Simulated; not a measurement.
# LuF4: from a guess to a relaxed structure

Aim: relax a trial structure of LuF4 and see where it ends.

Computed with an electronic-structure code (DFT PBE, scalar-relativistic, plane waves, PAW, unless a step's input says otherwise).

2 further runs of the same task are left out: 1 that didn't finish, 1 set aside as unsound or not needed.

### 1 The starting structure

Symmetry: Im-3m, No. 229, cubic system. Conventional cell: a = 5.151 Å, b = 5.151 Å, c = 5.151 Å, α = 90.00°, β = 90.00°, γ = 90.00°. Lu (site symmetry m-3m) has 8 F at 2.23 Å as nearest neighbours. F (site symmetry -3m) has 2 Lu at 2.23 Å as nearest neighbours.

As a file:

```
Lu F
1.0
    -2.57534    2.57534    2.57534
     2.57534   -2.57534    2.57534
     2.57534    2.57534   -2.57534
Lu F
1 4
Direct
  0.00000 0.00000 0.00000
  0.00000 0.00000 0.50000
  0.00000 0.50000 0.00000
  0.50000 0.00000 0.00000
  0.50000 0.50000 0.50000
```

A structure generator made this guess: species swapped into a database cell of MnGa4 (Im-3m, No. 229), with Lu on the Mn sites and F on the Ga sites. Lengths come from tabulated atomic sizes and are only a guess.

### 2 A first look at the guess

Input file input.yaml:

```yaml
crystal:
  lattice:
    - [-2.57533726, 2.57533726, 2.57533726]
    - [2.57533726, -2.57533726, 2.57533726]
    - [2.57533726, 2.57533726, -2.57533726]
  atoms:
    - { symbol: Lu, position: [0.0, 0.0, 0.0] }
    - { symbol: F, position: [0.0, 0.0, 0.5] }
    - { symbol: F, position: [0.0, 0.5, 0.0] }
    - { symbol: F, position: [0.5, 0.0, 0.0] }
    - { symbol: F, position: [0.5, 0.5, 0.5] }
basis:
  ecutwfc: 420
kpoints:
  mp_grid: { grid: [6, 6, 6] }
hamiltonian:
  xc: pbe
scf:
  occupations: { method: gaussian, width: 0.1 }
  lower_state_search: "off"
output:
  forces: true
  stress: true
  eigenvalues: true
```

The run is started by

```bash
$ dft run input.yaml --threads 1 --pin off --max-ram 2048MiB --backend cpu --events-out ev --progress --plain --runs-dir out
```

What it wrote:

```text
[... 35 lines left out ...]
SCF 1 converged in 10 iterations: F = -17970.021283 eV  dr2 = 1.43e-9
SCF converged after 10 iterations
Free energy (F): -17970.021283 eV
Harris-Foulkes:  -17970.021283 eV  (|F-HF|=3.33e-9)
Internal energy: -17969.982958 eV  (E = F + TS)
E sigma→0 (E₀):  -17970.002121 eV
Entropy (-TS):   -0.038326 eV (-7.665 meV/atom)
Fermi energy:    3.596076 eV
--- Per-component energies (eV) ---
  E_band       = -265.180677
  E_kinetic    = 1238.545556
  E_local      = -9895.630071  (includes V_loc(G=0)·N_el)
  E_nonlocal   = 866.628861
  E_hartree    = 4046.628789
  E_xc         = -535.983391
  E_vxc        = -665.386695  (∫ρ·V_xc dr)
  E_paw        = -8171.370400  (= ΣΔE_a)
  E_vpaw       = 97.395804  (= ΣTr[D̂ρ^β])
  E_aug_tail   = 0.008151  (compensation charges beyond the density's cutoff)
  E_ewald      = -5518.810452
  E_smearing   = -0.038326  (= −TS)
  E_closure    = -0.000000  (closes the sum)
  Σ components = -17970.021283   (vs F -17970.021283, Δ=0.00e0)
--- Forces (eV/Å), atoms counted from 1 ---
  atom   1  Lu     0.00000000    -0.00000000     0.00000000
  atom   2  F      0.00000000    -0.00000000    -0.00000000
  atom   3  F      0.00000000    -0.00000000     0.00000000
  atom   4  F      0.00000000    -0.00000000    -0.00000000
  atom   5  F      0.00000000    -0.00000000     0.00000000
  max |Σ_I F_I| component: 1.66e-28 eV/Å
--- Stress (GPa, compression-positive) ---
        0.969005      -0.000000       0.000000
       -0.000000       0.969005       0.000000
        0.000000       0.000000       0.969005
  P = ⅓ Tr σ = 0.9690 GPa (9.690 kbar)
--- Band table (eV; the first three rows and the last of 16) ---
  k-point 0: bands = ["-48.7518", "-19.4831", "-19.4831", "-19.4831", "-17.1367", "-16.3563", "-16.3563", "-16.3563", "1.2269", "1.2269", "1.2269", "1.2687", "1.2687", "1.2687", "1.5659", "2.3618", "2.3618", "2.3618", "2.7408", "2.7408", "2.7408", "3.4287", "3.4287", "3.4287", "3.7238", "3.8332", "3.8332", "11.0481", "11.0481", "11.6460", "13.3423", "13.3423"]
  k-point 1: bands = ["-48.7515", "-19.6519", "-19.5594", "-19.4822", "-16.9720", "-16.3614", "-16.2620", "-16.2248", "0.9817", "1.2081", "1.2367", "1.2530", "1.3232", "1.3850", "1.5302", "2.3029", "2.3399", "2.3986", "2.6978", "2.7309", "2.7366", "3.1606", "3.2885", "3.3539", "3.5523", "3.6697", "3.7746", "11.3301", "11.3709", "12.1743", "13.4457", "13.6738"]
  k-point 2: bands = ["-48.7509", "-19.9252", "-19.6979", "-19.4804", "-16.7886", "-16.3717", "-15.9852", "-15.9735", "0.3953", "0.9873", "1.2187", "1.3529", "1.4985", "1.5246", "1.8073", "2.0905", "2.2490", "2.4732", "2.5952", "2.6923", "2.6948", "2.8081", "3.0278", "3.0771", "3.2701", "3.4629", "3.6625", "11.9025", "12.0992", "13.1895", "13.6542", "14.5124"]
  k-point 15: bands = ["-48.7494", "-20.0268", "-20.0268", "-20.0268", "-15.9306", "-15.8067", "-15.8067", "-15.8067", "-0.4739", "0.3755", "0.3755", "0.4802", "0.4802", "0.4802", "2.5245", "2.5245", "2.5245", "2.5425", "2.5425", "2.5425", "2.5687", "3.0134", "3.0134", "3.0134", "3.6140", "3.6140", "3.6140", "13.0466", "13.0466", "16.4041", "16.4041", "16.4041"]
```

It took 16 s on 1 thread of Intel Xeon Platinum 8259CL at 2.50GHz (Skylake/Cascade Lake), shared host; peak memory 0.4 GiB.

Read-out: pressure 1.0 GPa, largest force 0.00 eV/Å, gap on this mesh none (metal). The relaxation goes to the converged mesh at once.

(Part 1 of 2 ends here.)
